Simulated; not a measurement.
# BSiGeH+ (quartet): one geometry, many settings

Aim: run BSiGeH+ (quartet) at one geometry under a spread of methods and options, and see what each costs and gives.

The runs use an electronic-structure code, Gaussian basis; the settings change from run to run.

21 further runs of the same task are left out: 9 that didn't finish, 12 set aside as unsound or not needed.

## Step 1: The system

The geometry is a PBE0/def2-TZVP stationary point (not a proven minimum) of the parent state, kept for this charge and spin. No spin-orbit coupling is included. The filled d shell of Ge may be among the frozen orbitals whatever the setting's name suggests; the logs give the count.

4 atoms, charge 1, spin multiplicity 4.

Atoms are counted from 1 here; the program's logs count them from 0.

Bond lengths: B1–Si2 1.918 Å, B1–Ge3 2.013 Å, Si2–Ge3 2.529 Å, Si2–H4 1.633 Å, Ge3–H4 1.770 Å. Angles: Si2–B1–Ge3 80.1°, B1–Si2–Ge3 51.6°, B1–Si2–H4 95.7°, Ge3–Si2–H4 44.1°, B1–Ge3–Si2 48.3°, B1–Ge3–H4 88.3°, Si2–Ge3–H4 40.0°, Si2–H4–Ge3 95.9°.

## Step 2: CISD/cc-pVDZ

Input file in.yaml:

```yaml
crystal:
  periodic: [false, false, false]
  atoms:
    - {symbol: B, position_ang: [0.000000, 1.332119, 0.648825]}
    - {symbol: Si, position_ang: [0.000000, -0.240648, 1.745819]}
    - {symbol: Ge, position_ang: [0.000000, -0.087114, -0.778595]}
    - {symbol: H, position_ang: [0.000000, -1.304472, 0.506468]}
basis:
  gaussian: {orbitals: cc-pVDZ}
total_charge: 1
magnetization: {spin_polarized: false, initial_magnetization: 3}
correlation: {active_space: {ras: {orbitals: [4, 3, 37], electrons: 11, max_holes: 2, max_particles: 2}, fixed_orbitals: true}}
accuracy: high
```

Command:

```console
dft run in.yaml --threads 1 --pin off --events-out ev --progress --plain --max-ram 2393MiB
```

Standard output:

```text
Functional definition: HF
  name "HF"
  cite "Fock, Z. Phys. 61, 126 (1930) doi:10.1007/BF01340294"
  parent pbe
  exchange = exact_x
  correlation = 0
1405 factors; integrals over basis functions are off by at most 4.4e-9 eV
mean field evaluation 1: about -65007.9043 eV, gradient 1.6e1 eV
mean field evaluation 2: about -65007.9807 eV, gradient 1.5e1 eV
mean field evaluation 4: about -65009.8503 eV, gradient 3.4e0 eV
mean field evaluation 8: about -65010.0397 eV, gradient 5.8e-1 eV
mean field evaluation 16: about -65010.0479 eV, gradient 1.7e-8 eV
mean field evaluation 32: about -65010.8132 eV, gradient 6.5e-8 eV
mean field evaluation 64: about -65010.6039 eV, gradient 1.8e0 eV
mean field evaluation 96: about -65010.8103 eV, gradient 2.9e-1 eV
mean field -65010.81317547 eV, -2389.1033182868 hartree, gradient 3.0e-8 eV, S^2 3.750000; 10 other end points of the search recorded, 0 dependent functions left out
reference -65010.81317547 eV, -2389.1033182868 hartree; 27, 24 occupied and 37, 40 virtual orbitals, 1405 factors
state -65016.53936311 eV, -2389.3137518011 hartree
Total energy: -65016.53936311 eV, -2389.3137518011 hartree
```

It took 14 s on 1 thread of Arm Neoverse V2, shared host.

From the report: 149,621 determinants.

## Step 3: HF/cc-pVDZ

in.yaml: that of step 2 with these lines changed.

```diff
@@ -11,3 +11,3 @@
 magnetization: {spin_polarized: false, initial_magnetization: 3}
-correlation: {active_space: {ras: {orbitals: [4, 3, 37], electrons: 11, max_holes: 2, max_particles: 2}, fixed_orbitals: true}}
-accuracy: high
+hamiltonian: {xc: hf}
+output: {orbitals: {seedname: orbitals}}
```

The command is unchanged.

Standard output, cut to the lines that bear on the results:

```text
Functional definition: HF
  name "HF"
  cite "Fock, Z. Phys. 61, 126 (1930) doi:10.1007/BF01340294"
  parent pbe
[...]
690 factors; integrals over basis functions are off by at most 1.3e-3 eV
[...]
mean field -65010.81304899 eV, -2389.1033136386 hartree, gradient 1.3e-5 eV, S^2 3.750000; 2 other end points of the search recorded, 0 dependent functions left out
reference -65010.81304899 eV, -2389.1033136386 hartree; 27, 24 occupied and 37, 40 virtual orbitals, 690 factors
Total energy: -65010.81304899 eV, -2389.1033136386 hartree
```

Run time: 3.1 s. Hardware: 1 thread of Arm Neoverse V2, shared host.

## Step 4: BCCD(T) on ROHF/STO-3G

in.yaml: that of step 3 with these lines changed.

```diff
@@ -8,6 +8,6 @@
 basis:
-  gaussian: {orbitals: cc-pVDZ}
+  gaussian: {orbitals: STO-3G, point_charges: [{charge: -0.50, position_ang: [3.029, 0.751, 0.558]}]}
 total_charge: 1
 magnetization: {spin_polarized: false, initial_magnetization: 3}
-hamiltonian: {xc: hf}
-output: {orbitals: {seedname: orbitals}}
+correlation: {method: bccd_t, electrons: outside_noble_gas}
+accuracy: high
```

Same command.

Standard output, cut to the lines that bear on the results:

```text
Functional definition: HF
  name "HF"
  cite "Fock, Z. Phys. 61, 126 (1930) doi:10.1007/BF01340294"
  parent pbe
[...]
536 factors; integrals over basis functions are off by at most 3.8e-9 eV
[...]
mean field -64273.29237299 eV, -2361.9999287050 hartree, gradient 3.6e-8 eV, S^2 3.750000; 8 other end points of the search recorded, 0 dependent functions left out
[...]
determinant -64273.29237299 eV, -2361.9999287050 hartree, with singles and doubles -64276.77616972 eV, -2362.1279558735 hartree
determinant -64271.80763729 eV, -2361.9453656744 hartree, with singles and doubles -64276.09533190 eV, -2362.1029355450 hartree
determinant -64271.67581324 eV, -2361.9405212299 hartree, with singles and doubles -64275.48439114 eV, -2362.0804838862 hartree
20 core orbitals not correlated, not the lowest: weight in the atoms' cores, before any rotation towards them, 0.912 or more for the frozen orbitals, at most 0.087 for the correlated occupied ones
reference -64273.29237299 eV, -2361.9999287050 hartree; 7, 4 occupied and 6, 9 virtual orbitals, 536 factors
second order -2.61629161 eV of doubles, -0.06181952 eV of singles
cycle   1  -3.48010139 eV  change    3.7e-3 eV  update   8.6e-3
[...]
cycle  38  -3.47528077 eV  change   9.8e-11 eV  update  8.5e-10
perturbative correction -0.14210877 eV, -0.0052224010 hartree
Total energy: -64276.90976253 eV, -2362.1328653186 hartree
```

Run time: 2 s. Hardware: 1 thread of Arm Neoverse V2, shared host.

From the report: correlation -3.6174 eV; largest double amplitude 0.10.

## Step 5: BCCD/6-31G

Input file in.yaml:

```yaml
crystal:
  periodic: [false, false, false]
  atoms:
    - {symbol: B, position_ang: [0.000000, 1.332119, 0.648825]}
    - {symbol: Si, position_ang: [0.000000, -0.240648, 1.745819]}
    - {symbol: Ge, position_ang: [0.000000, -0.087114, -0.778595]}
    - {symbol: H, position_ang: [0.000000, -1.304472, 0.506468]}
basis:
  gaussian: {orbitals: 6-31G, point_charges: [{charge: -1.00, position_ang: [4.231, -0.386, -0.870]}]}
total_charge: 1
magnetization: {spin_polarized: false, initial_magnetization: 3}
hamiltonian: {xc: {name: B3LYP}}
correlation: {method: bccd, electrons: valence}
```

The command is unchanged.

Standard output, cut to the lines that bear on the results:

```text
Functional definition: B3LYP
  name "B3LYP"
  cite "Stephens, Devlin, Chabalowski & Frisch, J. Phys. Chem. 98, 11623 (1994) doi:10.1021/j100096a001"
  cite "Becke, Phys. Rev. A 38, 3098 (1988) doi:10.1103/PhysRevA.38.3098"
  cite "Lee, Yang & Parr, Phys. Rev. B 37, 785 (1988) doi:10.1103/PhysRevB.37.785"
  cite "Vosko, Wilk & Nusair, Can. J. Phys. 58, 1200 (1980) doi:10.1139/p80-159"
[...]
548 factors; integrals over basis functions are off by at most 3.1e-4 eV
[...]
mean field -65069.17198984 eV, -2391.2479651576 hartree, gradient 7.9e-6 eV, S^2 3.750000; 6 other end points of the search recorded, 0 dependent functions left out
[...]
15 core orbitals not correlated: weight in the atoms' cores, before any rotation towards them, 1.000 or more for the frozen orbitals, at most 0.000 for the correlated occupied ones
reference -65003.23688354 eV, -2388.8248946936 hartree; 12, 9 occupied and 26, 29 virtual orbitals, 548 factors
second order -8.00669475 eV of doubles, -0.40050654 eV of singles
cycle   1  -8.13725261 eV  change    2.6e-1 eV  update   8.5e-2
[...]
cycle  18  -8.47579514 eV  change   -2.2e-6 eV  update   2.5e-5
Total energy: -65011.71267868 eV, -2389.1363744198 hartree
```

Run time: 9 s. Hardware: 1 thread of Arm Neoverse V2, shared host.

From the report: correlation -8.4758 eV; largest double amplitude 0.08.

## Step 6: CCSD on UHF/cc-pVDZ

Input file in.yaml:

```yaml
crystal:
  periodic: [false, false, false]
  atoms:
    - {symbol: B, position_ang: [0.000000, 1.332119, 0.648825]}
    - {symbol: Si, position_ang: [0.000000, -0.240648, 1.745819]}
    - {symbol: Ge, position_ang: [0.000000, -0.087114, -0.778595]}
    - {symbol: H, position_ang: [0.000000, -1.304472, 0.506468]}
basis:
  gaussian: {orbitals: cc-pVDZ}
total_charge: 1
magnetization: {spin_polarized: true, initial_magnetization: 3}
correlation: {method: ccsd, electrons: valence, diis_vectors: 2}
output: {forces: true}
```

Launched as before.

Standard output, cut to the lines that bear on the results:

```text
Functional definition: HF
  name "HF"
  cite "Fock, Z. Phys. 61, 126 (1930) doi:10.1007/BF01340294"
  parent pbe
[...]
690 factors; integrals over basis functions are off by at most 1.3e-3 eV
[...]
mean field -65010.97637370 eV, -2389.1093157111 hartree, gradient 1.4e-6 eV, S^2 3.793814; 18 other end points of the search recorded, 0 dependent functions left out
determinant -65010.97637370 eV, -2389.1093157111 hartree, with singles and doubles -65017.60366041 eV, -2389.3528640056 hartree
determinant -65010.36724778 eV, -2389.0869307465 hartree, with singles and doubles -65017.15714992 eV, -2389.3364550475 hartree
determinant -65009.54773056 eV, -2389.0568140441 hartree, with singles and doubles -65016.11581663 eV, -2389.2981867552 hartree
determinant -65008.91330830 eV, -2389.0334994561 hartree, with singles and doubles -65014.84740047 eV, -2389.2515733210 hartree
[...]
15 core orbitals not correlated: weight in the atoms' cores, before any rotation towards them, 1.000 or more for the frozen orbitals, at most 0.000 for the correlated occupied ones
reference -65010.97637370 eV, -2389.1093157111 hartree; 12, 9 occupied and 37, 40 virtual orbitals, 690 factors
second order -5.54670805 eV of doubles, -0.00000000 eV of singles
cycle   1  -6.62765834 eV  change   -2.1e-6 eV  update   4.7e-6
[...]
cycle  12  -6.62766125 eV  change   -3.8e-8 eV  update   6.6e-8
[...]
Total energy: -65017.60403495 eV, -2389.3528777695 hartree
Atom 0 at     0.000000     1.332119     0.648825 Å, force    -0.000000     2.123737     0.064564 eV/Å
Atom 1 at     0.000000    -0.240648     1.745819 Å, force     0.000000    -1.298320     2.718293 eV/Å
Atom 2 at     0.000000    -0.087114    -0.778595 Å, force     0.000000    -0.786895    -2.758063 eV/Å
Atom 3 at     0.000000    -1.304472     0.506468 Å, force    -0.000000    -0.038522    -0.024793 eV/Å
Dipole moment:    -0.000000    -0.086802     0.337732 e Å
```

It took 53 s on 1 thread of Arm Neoverse V2, shared host; peak memory 0.25 GiB.

From the report: ⟨S²⟩ of the determinant 3.794 (pure quartet: 3.75); correlation -6.6277 eV; T1 0.020; largest double amplitude 0.06.

## Step 7: BCCD(T)/cc-pVDZ

in.yaml: that of step 6 with these lines changed.

```diff
@@ -11,3 +11,5 @@
 magnetization: {spin_polarized: true, initial_magnetization: 3}
-correlation: {method: ccsd, electrons: valence, diis_vectors: 2}
+hamiltonian: {xc: {name: PBE}}
+correlation: {method: bccd_t, electrons: outside_noble_gas}
+accuracy: high
 output: {forces: true}
```

The command is unchanged.

Standard output, cut to the lines that bear on the results:

```text
Functional definition: PBE
  name "PBE"
  cite "Perdew, Burke & Ernzerhof, Phys. Rev. Lett. 77, 3865 (1996) doi:10.1103/PhysRevLett.77.3865"
  parent pbe
[...]
1405 factors; integrals over basis functions are off by at most 4.4e-9 eV
[...]
mean field -65060.99772338 eV, -2390.9475664062 hartree, gradient 1.9e-8 eV, S^2 3.755255; 7 other end points of the search recorded, 0 dependent functions left out
20 core orbitals not correlated: weight in the atoms' cores, before any rotation towards them, 0.999 or more for the frozen orbitals, at most 0.000 for the correlated occupied ones
reference -65010.06068987 eV, -2389.0756649510 hartree; 7, 4 occupied and 37, 40 virtual orbitals, 1405 factors
second order -5.63051884 eV of doubles, -0.35232839 eV of singles
cycle   1  -6.37530208 eV  change   -3.9e-1 eV  update   8.0e-2
[...]
cycle  31  -6.66993374 eV  change  -4.2e-11 eV  update  6.3e-10
perturbative correction -0.33160188 eV, -0.0121861442 hartree
[...]
Total energy: -65017.06222549 eV, -2389.3329666390 hartree
Atom 0 at     0.000000     1.332119     0.648825 Å, force     0.000000     2.241205     0.155231 eV/Å
Atom 1 at     0.000000    -0.240648     1.745819 Å, force    -0.000000    -1.299155     2.870397 eV/Å
Atom 2 at     0.000000    -0.087114    -0.778595 Å, force    -0.000000    -0.822881    -3.036478 eV/Å
Atom 3 at     0.000000    -1.304472     0.506468 Å, force    -0.000000    -0.119169     0.010850 eV/Å
Dipole moment:    -0.000000    -0.089938     0.336030 e Å
```

It took 63 s on 1 thread of Arm Neoverse V2, shared host; peak memory 0.51 GiB.

From the report: ⟨S²⟩ of the determinant 3.755 (pure quartet: 3.75); correlation -7.0015 eV; largest double amplitude 0.06.

## Step 8: The runs in one table

Where basis and cores are those of an earlier UCCSDT(Q)/cc-pVDZ run (-65017.5032 eV), and the state is the same kind, the miss against it is given.

| level | correlated | functions | energy (eV) | from UCCSDT(Q) (meV) | time |
| --- | --- | --- | --- | --- | --- |
| CISD/cc-pVDZ | outside noble gas | 64 | -65016.5394 | 963.8 | 14 s |
| HF/cc-pVDZ |  | 64 | -65010.8130 | 6690.1 | 3.1 s |
| BCCD(T) on ROHF/STO-3G (beside a point charge) | outside noble gas | 33 | -64276.9098 |  | 2 s |
| BCCD/6-31G (beside a point charge, on B3LYP orbitals) | valence | 53 | -65011.7127 |  | 9 s |
| CCSD on UHF/cc-pVDZ | valence | 64 | -65017.6040 |  | 53 s |
| BCCD(T)/cc-pVDZ (on PBE orbitals) | outside noble gas | 64 | -65017.0622 | 441.0 | 63 s |

## Step 9: What came out

```
quantity                                                value
    runs                                                    6
quickest  BCCD(T) on ROHF/STO-3G (beside a point charge), 2 s
 slowest              BCCD(T)/cc-pVDZ (on PBE orbitals), 63 s
```

In words: Total energies in different bases, with other cores or another treatment of relativity can't be set against each other. BCCD(T)/cc-pVDZ (on PBE orbitals) took 31 times as long as BCCD(T) on ROHF/STO-3G (beside a point charge); the jobs differ in more than the method. Among the correlated runs with a miss given, it spans +441 to +964 meV. Hartree-Fock, CASSCF and CASCI lack dynamic correlation by design. Cores frozen from Kohn-Sham orbitals shift the total energy.
